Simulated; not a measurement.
# AlSi2TeO: a trial structure relaxed

Where does this trial cell of AlSi2TeO go when cell and atoms are let free?

Computed with an electronic-structure code (DFT PBE+D3(BJ), scalar-relativistic, plane waves, PAW, unless a step's input says otherwise).

## Step 1: The structure to begin with

The structure is trigonal, space group P3m1 (No. 156). Conventional cell: a = 3.907 Å, b = 3.907 Å, c = 21.000 Å, α = 90.00°, β = 90.00°, γ = 120.00°. Around Al (site symmetry 3m) lie 1 O at 2.02 Å and 3 Te at 2.46 Å. Si (site symmetry 3m) is surrounded by 3 Si at 2.30 Å. Te (site symmetry 3m) has 3 Al at 2.46 Å in its first shell of neighbours. Around O (site symmetry 3m) lie 1 Al at 2.02 Å.

As a file:

```
Al Si Te O
1.0
     3.90654    0.00000    0.00000
    -1.95327    3.38317    0.00000
     0.00000    0.00000   21.00000
Al Si Te O
1 2 1 1
Direct
  0.00000 0.00000 0.39532
  0.66667 0.33333 0.65159
  0.33333 0.66667 0.63064
  0.66667 0.33333 0.34841
  0.00000 0.00000 0.49135
```

Recipe of the guess: two kinds of sheet as a bilayer. The dimensions are guesses.

It is a sheet, periodic along a and b, with vacuum along c; volumes and pressures of the box carry no meaning, and space groups named for it are those of the box.

## Step 2: A first look at the guess

File input.yaml:

```yaml
crystal:
  lattice:
    - [3.90654499, 0.0, 0.0]
    - [-1.95327249, 3.38316735, 0.0]
    - [0.0, 0.0, 21.0]
  atoms:
    - { symbol: Al, position: [0.0, 0.0, 0.39531842] }
    - { symbol: Si, position: [0.66666667, 0.33333333, 0.65159122] }
    - { symbol: Si, position: [0.33333333, 0.66666667, 0.63063884] }
    - { symbol: Te, position: [0.66666667, 0.33333333, 0.34840878] }
    - { symbol: O, position: [0.0, 0.0, 0.49135313] }
  periodic: [true, true, false]
basis:
  ecutwfc: 420
kpoints:
  mp_grid: { grid: [6, 6, 1] }
hamiltonian:
  xc: pbe
  dispersion: d3bj
scf:
  occupations: { method: gaussian, width: 0.1 }
  lower_state_search: "off"
output:
  forces: true
  stress: true
  eigenvalues: true
```

The run is started by

```console
dft run input.yaml --threads 1 --pin off --max-ram 2560MiB --backend cpu --events-out ev --progress --plain --runs-dir out
```

Log, cut to the lines that bear on the results:

```text
[...]
SCF converged after 12 iterations
Free energy (F): -9353.624212 eV
[...]
E sigma→0 (E₀):  -9353.596560 eV
Entropy (-TS):   -0.055305 eV (-11.061 meV/atom)
Fermi energy:    -5.049914 eV
[...]
--- Forces (eV/Å), atoms counted from 1 ---
  atom   1  Al    -0.00000000     0.00000000     5.97744160
  atom   2  Si     0.00000000    -0.00000000    -0.19191482
  atom   3  Si    -0.00000000     0.00000000    -0.37363901
  atom   4  Te     0.00000000    -0.00000000    -2.33897686
  atom   5  O      0.00000000    -0.00000000    -3.07287734
[...]
--- 2D stress c σ (N/m, compression-positive) ---
        5.005540      -0.000000       0.000000
       -0.000000       5.005540       0.000000
        0.000000       0.000000       0.000000
  P = ½ c Tr σ = 5.0055 N/m
--- Band table (eV; the first three rows and the last of 7) ---
  k-point 0: bands = ["-41.5581", "-41.5581", "-41.4567", "-41.4567", "-41.4265", "-20.2730", "-17.6133", "-15.4862", "-8.8001", "-7.4767", "-6.2574", "-6.2574", "-5.9647", "-5.8459", "-5.8459", "-4.9977", "-4.9977", "-2.9208", "-2.0962", "-1.5648", "-1.5648", "-1.4286"]
[...]
  ° read free of the cell's end (the report's vacuum.weakly_bound_levels)
```

Run time: 20 s. Hardware: 1 thread of Arm Neoverse N1, shared host; peak memory 0.52 GiB.

From the probe: largest force 5.98 eV/Å, gap on this mesh none (metal). A guess like this is first relaxed loosely on the coarse mesh.

(Part 1 of 3 ends here.)
